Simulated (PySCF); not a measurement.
# GeSe: the SCF solver's settings

Do solver options change the result for GeSe, or only the number of cycles?

Program: PySCF 2.14.0. Level of theory: method and basis as typed in the scripts. These are calculated values, not measurements.

1 further run of the same task is left out (it didn't finish).

## Step 1: Starting geometry

GeSe: 2 atoms, charge 0, spin multiplicity 1.

Bond lengths: Ge1–Se2 2.275 Å.

## Step 2: Base script

Input file input.py:

```python
from pyscf import gto, dft

mol = gto.M(
    atom='Ge 0 0 0; Se 0 0 2.275',
    basis='lanl2dz',
    ecp={'Ge': 'lanl2dz', 'Se': 'lanl2dz'},
    charge=0,
    spin=0,
    verbose=4,
)
mf = dft.RKS(mol, xc='bp86')
mf.kernel()
g = mf.nuc_grad_method()
g.grid_response = True
g.kernel()
mf.dip_moment()
print('orbital energies (hartree):', mf.mo_energy[..., max(0, mol.nelec[1]-3):mol.nelec[0]+3].round(4))
```

Launch:

```console
$ python input.py
```

The log of this run is left out.

It gives: E(SCF) = -13.073529 Eh, 10 cycles, μ = 2.27 D, gradient on the second atom 0.0044 Eh/bohr.

The bond length is a typed value, not an optimised one.

## Step 3: Second-order solver on

Edit 1 changes second-order solver: off → on.

input.py, as its differences from that of step 2:

```diff
@@ -11,2 +11,3 @@
 mf = dft.RKS(mol, xc='bp86')
+mf = mf.newton()
 mf.kernel()
```

Launch:

```console
$ python input.py
```

What it wrote:

```text
PySCF version 2.14.0

[INPUT] verbose = 4
[INPUT] num. atoms = 2
[INPUT] num. electrons = 10
[INPUT] charge = 0
[INPUT] spin (= nelec alpha-beta = 2S) = 0
[INPUT] symmetry False subgroup None
[INPUT] Mole.unit = angstrom
[INPUT] Symbol           X                Y                Z      unit          X                Y                Z       unit  Magmom
[INPUT]  1 Ge     0.000000000000   0.000000000000   0.000000000000 AA    0.000000000000   0.000000000000   0.000000000000 Bohr   0.0
[INPUT]  2 Se     0.000000000000   0.000000000000   2.275000000000 AA    0.000000000000   0.000000000000   4.299126933386 Bohr   0.0

nuclear repulsion = 5.5825288184967
number of shells = 8
number of NR pGTOs = 24
number of NR cGTOs = 16
basis = lanl2dz
ecp = {'Ge': 'lanl2dz', 'Se': 'lanl2dz'}

******** <class 'pyscf.soscf.newton_ah.SecondOrderRKS'> ********
method = SecondOrderRKS
initial guess = minao
damping factor = 0
level_shift factor = 0
DIIS = <class 'pyscf.scf.diis.CDIIS'>
diis_start_cycle = 1
diis_space = 8
diis_damp = 0
SCF conv_tol = 1e-09
SCF conv_tol_grad = None
SCF max_cycles = 50
direct_scf = True
direct_scf_tol = 1e-13
XC library pyscf.dft.libxc version 7.0.0
    S. Lehtola, C. Steigemann, M. J.T. Oliveira, and M. A.L. Marques.,  SoftwareX 7, 1–5 (2018)
XC functionals = bp86
    A. D. Becke.,  Phys. Rev. A 38, 3098 (1988)
    J. P. Perdew.,  Phys. Rev. B 33, 8822 (1986)
radial grids:
    Treutler-Ahlrichs [JCP 102, 346 (1995); DOI:10.1063/1.469408] (M4) radial grids

becke partition: Becke, JCP 88, 2547 (1988); DOI:10.1063/1.454033
pruning grids: <function nwchem_prune>
grids dens level: 3
symmetrized grids: False
atomic radii adjust function: <function treutler_atomic_radii_adjust>
small_rho_cutoff = 0
******** <class 'pyscf.dft.rks.RKS'> Newton solver flags ********
SCF tol = 1e-09
conv_tol_grad = None
max. SCF cycles = 50
direct_scf = True
direct_scf_tol = 1e-13
max_cycle_inner = 12
max_stepsize = 0.05
ah_start_tol = 1e+09
ah_level_shift = 0
ah_conv_tol = 1e-12
ah_lindep = 1e-14
ah_start_cycle = 1
ah_max_cycle = 40
ah_grad_trust_region = 2.5
kf_interval = 4
kf_trust_region = 5
canonicalization = True
Set conv_tol_grad to 3.16228e-05
Initial guess from minao.
tot grids = 41064
Initial guess E= -12.7075422516164  |g|= 0.83101
macro= 0  E= -13.0612996122025  delta_E= -0.353757  |g|= 0.83101  2 KF 7 JK
macro= 1  E= -13.0735285553533  delta_E= -0.0122289  |g|= 0.00873568  2 KF 8 JK
macro= 2  E= -13.0735286638978  delta_E= -1.08545e-07  |g|= 2.15017e-05  2 KF 6 JK
macro= 3  E= -13.0735286638978  delta_E= 3.55271e-15  |g|= 2.71013e-06  1 KF 2 JK
Canonicalize SCF orbitals
macro X = 4  E=-13.0735286638978  |g|= 2.71013e-06  total 8 KF 28 JK
converged SCF energy = -13.0735286638978

******** <class 'pyscf.grad.rks.Gradients'> for <class 'pyscf.soscf.newton_ah.SecondOrderRKS'> ********
unit = Eh/Bohr
grid_response = True
--------------- SecondOrderRKS gradients ---------------
         x                y                z
0 Ge    -0.0000000000    -0.0000000000    -0.0044072882
1 Se     0.0000000000     0.0000000000     0.0044072882
----------------------------------------------
Dipole moment(X, Y, Z, Debye): -0.00000,  0.00000, -2.26706
orbital energies (hartree): [-0.2513 -0.2451 -0.2451 -0.1331 -0.1331 -0.0134]
```

It took 1.3 s on 1 thread, shared host.

Outcome: E(SCF) = -13.073529 Eh (no change), 4 macro-iterations, μ = 2.27 D, gradient on the second atom 0.0044 Eh/bohr.

## Step 4: Damping 0.5

Edit 2 changes damping: none → 0.5.

input.py, as its differences from that of step 2:

```diff
@@ -11,2 +11,4 @@
 mf = dft.RKS(mol, xc='bp86')
+mf.damp = 0.5
+mf.diis_start_cycle = 8
 mf.kernel()
```

Launch:

```console
$ python input.py
```

What it wrote:

```text
PySCF version 2.14.0

[INPUT] verbose = 4
[INPUT] num. atoms = 2
[INPUT] num. electrons = 10
[INPUT] charge = 0
[INPUT] spin (= nelec alpha-beta = 2S) = 0
[INPUT] symmetry False subgroup None
[INPUT] Mole.unit = angstrom
[INPUT] Symbol           X                Y                Z      unit          X                Y                Z       unit  Magmom
[INPUT]  1 Ge     0.000000000000   0.000000000000   0.000000000000 AA    0.000000000000   0.000000000000   0.000000000000 Bohr   0.0
[INPUT]  2 Se     0.000000000000   0.000000000000   2.275000000000 AA    0.000000000000   0.000000000000   4.299126933386 Bohr   0.0

nuclear repulsion = 5.5825288184967
number of shells = 8
number of NR pGTOs = 24
number of NR cGTOs = 16
basis = lanl2dz
ecp = {'Ge': 'lanl2dz', 'Se': 'lanl2dz'}

******** <class 'pyscf.dft.rks.RKS'> ********
method = RKS
initial guess = minao
damping factor = 0.5
level_shift factor = 0
DIIS = <class 'pyscf.scf.diis.CDIIS'>
diis_start_cycle = 8
diis_space = 8
diis_damp = 0
SCF conv_tol = 1e-09
SCF conv_tol_grad = None
SCF max_cycles = 50
direct_scf = True
direct_scf_tol = 1e-13
XC library pyscf.dft.libxc version 7.0.0
    S. Lehtola, C. Steigemann, M. J.T. Oliveira, and M. A.L. Marques.,  SoftwareX 7, 1–5 (2018)
XC functionals = bp86
    A. D. Becke.,  Phys. Rev. A 38, 3098 (1988)
    J. P. Perdew.,  Phys. Rev. B 33, 8822 (1986)
radial grids:
    Treutler-Ahlrichs [JCP 102, 346 (1995); DOI:10.1063/1.469408] (M4) radial grids

becke partition: Becke, JCP 88, 2547 (1988); DOI:10.1063/1.454033
pruning grids: <function nwchem_prune>
grids dens level: 3
symmetrized grids: False
atomic radii adjust function: <function treutler_atomic_radii_adjust>
small_rho_cutoff = 0
Set gradient conv threshold to 3.16228e-05
Initial guess from minao.
tot grids = 41064
init E= 13.3573758712094
  HOMO = -0.0167473575125401  LUMO = 0.0585090431114599  gap/eV = 2.04783
cycle= 1 E= -12.7075422516164  delta_E= -26.1  |g|= 0.831  |ddm|= 4.38
  HOMO = -0.178271886156722  LUMO = -0.0420399675289785  gap/eV = 3.70706
cycle= 2 E= -12.8242709192517  delta_E= -0.117  |g|= 0.543  |ddm|= 1.99
  HOMO = -0.205300869279521  LUMO = -0.0981152533974109  gap/eV = 2.91667
cycle= 3 E= -12.35733088115  delta_E= 0.467  |g|= 1.18  |ddm|= 2.02
  HOMO = -0.213878857130758  LUMO = -0.0487703614048324  gap/eV = 4.49283
cycle= 4 E= -12.5572739999089  delta_E= -0.2  |g|= 0.791  |ddm|= 2.43
  HOMO = -0.213481531306295  LUMO = -0.103183946624675  gap/eV = 3.00135
cycle= 5 E= -12.2121697593321  delta_E= 0.345  |g|= 1.26  |ddm|= 2.51
  HOMO = -0.210798765909536  LUMO = -0.0422185822948744  gap/eV = 4.58730
cycle= 6 E= -12.513086417709  delta_E= -0.301  |g|= 0.819  |ddm|= 2.58
  HOMO = -0.21196609061261  LUMO = -0.103569680512949  gap/eV = 2.94962
cycle= 7 E= -12.2592854559098  delta_E= 0.254  |g|= 1.24  |ddm|= 2.56
  HOMO = -0.104737908695496  LUMO = 0.0487875185189755  gap/eV = 4.17764
cycle= 8 E= -11.8696861994523  delta_E= 0.39  |g|= 1.13  |ddm|= 3.74
  HOMO = 0.0515233185141777  LUMO = 0.0852362283590261  gap/eV = 0.91738
cycle= 9 E= -9.34791130226744  delta_E= 2.52  |g|= 1.72  |ddm|= 4.61
  HOMO = -0.176241864413676  LUMO = -0.0652555932353916  gap/eV = 3.02009
cycle= 10 E= -13.0595829938571  delta_E= -3.71  |g|= 0.145  |ddm|= 4.68
  HOMO = -0.255124821861031  LUMO = -0.146088880142355  gap/eV = 2.96702
cycle= 11 E= -13.0662780135137  delta_E= -0.0067  |g|= 0.116  |ddm|= 0.499
  HOMO = -0.245573754507072  LUMO = -0.1371068716049  gap/eV = 2.95153
cycle= 12 E= -13.0694822313294  delta_E= -0.0032  |g|= 0.0894  |ddm|= 0.0801
  HOMO = -0.2456054427184  LUMO = -0.13706970684732  gap/eV = 2.95341
cycle= 13 E= -13.0695885515525  delta_E= -0.000106  |g|= 0.0882  |ddm|= 0.00179
  HOMO = -0.245046550991591  LUMO = -0.132847601612111  gap/eV = 3.05309
cycle= 14 E= -13.0734972686255  delta_E= -0.00391  |g|= 0.00748  |ddm|= 0.106
  HOMO = -0.245019662270673  LUMO = -0.133075901008243  gap/eV = 3.04614
cycle= 15 E= -13.0735253972601  delta_E= -2.81e-05  |g|= 0.00254  |ddm|= 0.0121
  HOMO = -0.245119447764207  LUMO = -0.133057934141259  gap/eV = 3.04935
cycle= 16 E= -13.0735286557388  delta_E= -3.26e-06  |g|= 0.000126  |ddm|= 0.00255
  HOMO = -0.245127499498497  LUMO = -0.13305947663219  gap/eV = 3.04953
cycle= 17 E= -13.073528663758  delta_E= -8.02e-09  |g|= 1.67e-05  |ddm|= 0.000171
  HOMO = -0.245127195877374  LUMO = -0.13305986109819  gap/eV = 3.04951
cycle= 18 E= -13.0735286639021  delta_E= -1.44e-10  |g|= 3.13e-07  |ddm|= 1.82e-05
  HOMO = -0.245127137531103  LUMO = -0.133059890580062  gap/eV = 3.04951
Extra cycle  E= -13.0735286639008  delta_E= 1.23e-12  |g|= 1.58e-06  |ddm|= 2.07e-06
converged SCF energy = -13.0735286639008

******** <class 'pyscf.grad.rks.Gradients'> for <class 'pyscf.dft.rks.RKS'> ********
unit = Eh/Bohr
grid_response = True
--------------- RKS gradients ---------------
         x                y                z
0 Ge    -0.0000000000    -0.0000000000    -0.0044073671
1 Se     0.0000000000     0.0000000000     0.0044073671
----------------------------------------------
Dipole moment(X, Y, Z, Debye):  0.00000, -0.00000, -2.26701
orbital energies (hartree): [-0.2513 -0.2451 -0.2451 -0.1331 -0.1331 -0.0134]
```

Run time: 1.2 s. Hardware: 1 thread, shared host.

Outcome: E(SCF) = -13.073529 Eh (no change), 18 cycles, μ = 2.27 D, gradient on the second atom 0.0044 Eh/bohr.

The script also starts DIIS later, which adds to the count of cycles.

## Step 5: DIIS space 20

Edit 3 changes DIIS space: default → 20.

input.py, as its differences from that of step 2:

```diff
@@ -11,2 +11,3 @@
 mf = dft.RKS(mol, xc='bp86')
+mf.diis_space = 20
 mf.kernel()
```

Launch:

```console
$ python input.py
```

What it wrote:

```text
PySCF version 2.14.0

[INPUT] verbose = 4
[INPUT] num. atoms = 2
[INPUT] num. electrons = 10
[INPUT] charge = 0
[INPUT] spin (= nelec alpha-beta = 2S) = 0
[INPUT] symmetry False subgroup None
[INPUT] Mole.unit = angstrom
[INPUT] Symbol           X                Y                Z      unit          X                Y                Z       unit  Magmom
[INPUT]  1 Ge     0.000000000000   0.000000000000   0.000000000000 AA    0.000000000000   0.000000000000   0.000000000000 Bohr   0.0
[INPUT]  2 Se     0.000000000000   0.000000000000   2.275000000000 AA    0.000000000000   0.000000000000   4.299126933386 Bohr   0.0

nuclear repulsion = 5.5825288184967
number of shells = 8
number of NR pGTOs = 24
number of NR cGTOs = 16
basis = lanl2dz
ecp = {'Ge': 'lanl2dz', 'Se': 'lanl2dz'}

******** <class 'pyscf.dft.rks.RKS'> ********
method = RKS
initial guess = minao
damping factor = 0
level_shift factor = 0
DIIS = <class 'pyscf.scf.diis.CDIIS'>
diis_start_cycle = 1
diis_space = 20
diis_damp = 0
SCF conv_tol = 1e-09
SCF conv_tol_grad = None
SCF max_cycles = 50
direct_scf = True
direct_scf_tol = 1e-13
XC library pyscf.dft.libxc version 7.0.0
    S. Lehtola, C. Steigemann, M. J.T. Oliveira, and M. A.L. Marques.,  SoftwareX 7, 1–5 (2018)
XC functionals = bp86
    A. D. Becke.,  Phys. Rev. A 38, 3098 (1988)
    J. P. Perdew.,  Phys. Rev. B 33, 8822 (1986)
radial grids:
    Treutler-Ahlrichs [JCP 102, 346 (1995); DOI:10.1063/1.469408] (M4) radial grids

becke partition: Becke, JCP 88, 2547 (1988); DOI:10.1063/1.454033
pruning grids: <function nwchem_prune>
grids dens level: 3
symmetrized grids: False
atomic radii adjust function: <function treutler_atomic_radii_adjust>
small_rho_cutoff = 0
Set gradient conv threshold to 3.16228e-05
Initial guess from minao.
tot grids = 41064
init E= 13.3573758712094
  HOMO = -0.0167473575125401  LUMO = 0.0585090431114599  gap/eV = 2.04783
cycle= 1 E= -12.7075422516164  delta_E= -26.1  |g|= 0.831  |ddm|= 4.38
  HOMO = -0.322856643742697  LUMO = -0.123682862434754  gap/eV = 5.41979
cycle= 2 E= -12.2474083426228  delta_E= 0.46  |g|= 1.04  |ddm|= 3.12
  HOMO = -0.256087339517545  LUMO = -0.156424738918672  gap/eV = 2.71196
cycle= 3 E= -12.7579707745668  delta_E= -0.511  |g|= 0.838  |ddm|= 2.51
  HOMO = -0.243882148482134  LUMO = -0.143373756443818  gap/eV = 2.73497
cycle= 4 E= -12.9884201501242  delta_E= -0.23  |g|= 0.433  |ddm|= 0.384
  HOMO = -0.23701689755668  LUMO = -0.131987775475977  gap/eV = 2.85799
cycle= 5 E= -13.0613092886558  delta_E= -0.0729  |g|= 0.159  |ddm|= 0.271
  HOMO = -0.243998413108084  LUMO = -0.132451706403711  gap/eV = 3.03534
cycle= 6 E= -13.0734856756512  delta_E= -0.0122  |g|= 0.00919  |ddm|= 0.154
  HOMO = -0.244997639557331  LUMO = -0.133103507075333  gap/eV = 3.04479
cycle= 7 E= -13.0735210049346  delta_E= -3.53e-05  |g|= 0.0039  |ddm|= 0.0129
  HOMO = -0.24512348829606  LUMO = -0.133060223356625  gap/eV = 3.04940
cycle= 8 E= -13.073528658953  delta_E= -7.65e-06  |g|= 9.09e-05  |ddm|= 0.00415
  HOMO = -0.24512682644622  LUMO = -0.13305972775183  gap/eV = 3.04950
cycle= 9 E= -13.0735286638862  delta_E= -4.93e-09  |g|= 5.48e-06  |ddm|= 0.000195
  HOMO = -0.245127195291851  LUMO = -0.133059866571165  gap/eV = 3.04951
cycle= 10 E= -13.0735286639021  delta_E= -1.59e-11  |g|= 1.78e-07  |ddm|= 7.31e-06
  HOMO = -0.245127161543325  LUMO = -0.133059879857518  gap/eV = 3.04951
Extra cycle  E= -13.0735286639018  delta_E= 3.27e-13  |g|= 8.45e-07  |ddm|= 1.07e-06
converged SCF energy = -13.0735286639018

******** <class 'pyscf.grad.rks.Gradients'> for <class 'pyscf.dft.rks.RKS'> ********
unit = Eh/Bohr
grid_response = True
--------------- RKS gradients ---------------
         x                y                z
0 Ge    -0.0000000000    -0.0000000000    -0.0044073281
1 Se     0.0000000000     0.0000000000     0.0044073281
----------------------------------------------
Dipole moment(X, Y, Z, Debye): -0.00000,  0.00000, -2.26702
orbital energies (hartree): [-0.2513 -0.2451 -0.2451 -0.1331 -0.1331 -0.0134]
```

It took 1 s on 1 thread, shared host.

Outcome: E(SCF) = -13.073529 Eh (no change), 10 cycles, μ = 2.27 D, gradient on the second atom 0.0044 Eh/bohr.

## Step 6: All runs together

```
                   run  E(SCF) (hartree)  from base (eV)   cycles  gap (eV)  SCF dipole (D)
                  base        -13.073529               0       10      3.05            2.27
second-order solver on        -13.073529          0.0000  4 macro      3.05            2.27
           damping 0.5        -13.073529          0.0000       18      3.05            2.27
         DIIS space 20        -13.073529          0.0000       10      3.05            2.27
```

Wall time on 1 thread, shared host, start-up included: base 1.1 s; second-order solver on 1.3 s; damping 0.5 1.2 s; DIIS space 20 1 s.

Distance from each run's final energy (log10 hartree) by cycle:

```
                   run  cycle 1  cycle 2  cycle 3  cycle 5  cycle 8  cycle 12
                  base     -0.4     -0.1     -0.5     -1.9     -8.3      done
second-order solver on     -1.9     -7.0    < -11     done     done      done
           damping 0.5     -0.4     -0.6     -0.1     -0.1      0.1      -2.4
         DIIS space 20     -0.4     -0.1     -0.5     -1.9     -8.3      done
```

In words: The SCF energy stays the same, to the digits that matter, with second-order solver on or damping 0.5 or DIIS space 20. The base needs 10 cycles and the run with damping 0.5 needs 18. 
